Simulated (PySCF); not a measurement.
# Me2SiClSBu: geometry, NMR shifts, electronic excitations and core binding energies

Aim: predict the NMR shifts, electronic excitations and core binding energies of Me2SiClSBu (`CCCCS[Si](C)(C)Cl`).

The runs use PySCF 2.14.0, with density-fitted response routines of our own; the level of theory stands in each step. All values are computed, except where a source is named. Atoms are numbered from 0 throughout.

## 1. Starting geometry

24 atoms, charge 0, multiplicity 1; geometry from: GFN2-xTB.

Bonds of the start (Å): C0–C1 1.52, C1–C2 1.53, C2–C3 1.52, C3–S4 1.83, S4–Si5 2.17, Si5–C6 1.90, Si5–C7 1.91, Si5–Cl8 2.04, C0–H9 1.09, C0–H10 1.09, C0–H11 1.09, C1–H12 1.09, C1–H13 1.09, C2–H14 1.09, C2–H15 1.09, C3–H16 1.09, C3–H17 1.09, C6–H18 1.09, C6–H19 1.09, C6–H20 1.09, C7–H21 1.09, C7–H22 1.09, C7–H23 1.09.

## 2. Relaxing the molecule at PBE0-D3(BJ)/def2-SVP

What the job is given:

```
{"job": {"xc": "PBE0", "basis": "def2-SVP", "d3": "d3bj", "grid": 1, "kind": "geom"}, "charge": 0, "multiplicity": 1}
C     -3.460444    -0.279662    -0.503902
C     -2.183421     0.547959    -0.420907
C     -1.374389     0.265804     0.844844
C     -0.725367    -1.109134     0.864815
S      0.397490    -1.413968    -0.548481
Si     2.077816    -0.109397    -0.142648
C      3.601147    -0.940146    -0.909012
C      1.829408     1.634985    -0.868304
Cl     2.318991     0.058067     1.879497
H     -4.032078    -0.002567    -1.386579
H     -4.082533    -0.113367     0.373662
H     -3.231294    -1.339831    -0.571232
H     -1.560946     0.340424    -1.293534
H     -2.443745     1.608849    -0.439415
H     -2.028174     0.338643     1.718431
H     -0.593672     1.022515     0.953971
H     -0.146415    -1.248428     1.776894
H     -1.470568    -1.899301     0.795169
H      3.788658    -1.918894    -0.477458
H      4.488844    -0.333091    -0.760183
H      3.463825    -1.073718    -1.977097
H      0.999709     2.164178    -0.408185
H      1.633305     1.583024    -1.934945
H      2.722118     2.236819    -0.724381
```

**Question.** This job is followed by: GIAO PBE0/pcSseg-1 NMR shielding, non-relativistic, gas phase; TDDFT wB97X-D/def2-SVPD, vertical, gas phase, core orbitals frozen in the response; GIAO KT2/pcSseg-1 NMR shielding, non-relativistic, gas phase; delta-SCF UKS SCAN, pcX-2 on the ionised atom, pcseg-1 elsewhere, spin-free X2C. Predict these results of the whole session: point group; rotational constants (main isotopes); 13C shifts against TMS (PBE0/pcSseg-1, means over atoms taken as alike); 1H shifts against TMS (PBE0/pcSseg-1, means over atoms taken as alike); 33S shifts against CS2 (PBE0/pcSseg-1); 29Si shifts against TMS (PBE0/pcSseg-1); 35Cl shifts against HCl (PBE0/pcSseg-1); lowest singlet (wB97X-D/def2-SVPD); brightest single state of those computed; lowest triplet; vertical ionisation energy (ΔSCF); C1s binding energies, SCAN/pcX-2; S1s binding energies, SCAN/pcX-2; S2p binding energies, SCAN/pcX-2; Si1s binding energies, SCAN/pcX-2; Si2p binding energies, SCAN/pcX-2; Cl1s binding energies, SCAN/pcX-2; Cl2p binding energies, SCAN/pcX-2; range of the shift of S4.

The runs gave:

| quantity | value |
| --- | --- |
| point group | C1 |
| rotational constants (main isotopes) | 1.46, 0.58, 0.55 GHz |
| 13C shifts against TMS (PBE0/pcSseg-1, means over atoms taken as alike) | 31.3, 31.1, 19.4, 12.2, 7.7 ppm |
| 1H shifts against TMS (PBE0/pcSseg-1, means over atoms taken as alike) | 2.81, 1.47, 1.42, 0.88, 0.52 ppm |
| 33S shifts against CS2 (PBE0/pcSseg-1) | -137 ppm |
| 29Si shifts against TMS (PBE0/pcSseg-1) | 48.9 ppm |
| 35Cl shifts against HCl (PBE0/pcSseg-1) | 26 ppm |
| measured, and computed on the same scale | Si5 δ 31.5, 48.9 ppm |
| lowest singlet (wB97X-D/def2-SVPD) | 5.65 eV (219 nm), f = 0.004 |
| brightest single state of those computed | state 9, 8.09 eV, f = 0.164 |
| lowest triplet | 5.31 eV |
| vertical ionisation energy (ΔSCF) | 8.83 eV |
| C1s binding energies, SCAN/pcX-2 | C3 291.06, C2 290.56, C0 290.49, C1 290.46, C6 290.30 eV |
| S1s binding energies, SCAN/pcX-2 | S4 2476.26 eV |
| S2p binding energies, SCAN/pcX-2 | S4 168.91 eV |
| Si1s binding energies, SCAN/pcX-2 | Si5 1847.23 eV |
| Si2p binding energies, SCAN/pcX-2 | Si5 107.49 eV |
| Cl1s binding energies, SCAN/pcX-2 | Cl8 2828.02 eV |
| Cl2p binding energies, SCAN/pcX-2 | Cl8 206.00 eV |
| range of the shift of S4 | -137 to -102 ppm |

**Reading.** Relaxing lowered the energy by 0.139 eV in 9 steps; the close pair that moved most is Si5–Cl8, from 2.043 to 2.093 Å. At PBE0/pcSseg-1: The largest span, 221 ppm, is at S4, where the paramagnetic term is -429 ppm. The one measured 29Si shift is missed by +17.4 ppm (computed less measured, unscaled). Vibration, temperature and solvent are missing from the calculation, and it holds one conformer, so part of the miss against the measured shifts is not the functional's. The lowest singlet, at 5.65 eV, is HOMO→LUMO 0.72, HOMO→LUMO+1 0.14 and is weak; of the 10 states computed, the strongest absorption comes from state 9 at 8.09 eV. The lowest triplet lies 0.34 eV below the lowest singlet (triplets in Tamm-Dancoff, singlets in full TDDFT). ΔSCF puts the ionisation energy at 8.83 eV, 0.11 eV above −ε(HOMO). The C1s levels kept as sound span 0.76 eV, from C6 (methyl carbon bonded to Si) up to C3 (sp3 CH2 bonded to S). Across the 2 runs the shift of S4 moves most, between -137 (PBE0/pcSseg-1) and -102 ppm (KT2/pcSseg-1). Part of that comes from the computed reference.

**Sources of the measured values.**

From U. Herzog, Habilitationsschrift, TU Bergakademie Freiberg, 2002/2003, for a solution: 29Si shift of Si5 against TMS 31.5 ppm.

Cost: 5 timed runs behind this (inputs of 24 atoms) took 68 s to 6.3 min of wall time each (median 3.6 min), on one thread (processor not recorded). Of these: PBE0/pcSseg-1 NMR shielding, 68 s; KT2/pcSseg-1 NMR shielding, 90 s; TDDFT wB97X-D/def2-SVPD, 3.8 min; PBE0-D3(BJ)/def2-SVP geometry optimisation, 6.3 min. The times give a sense of scale, and aren't a controlled comparison.
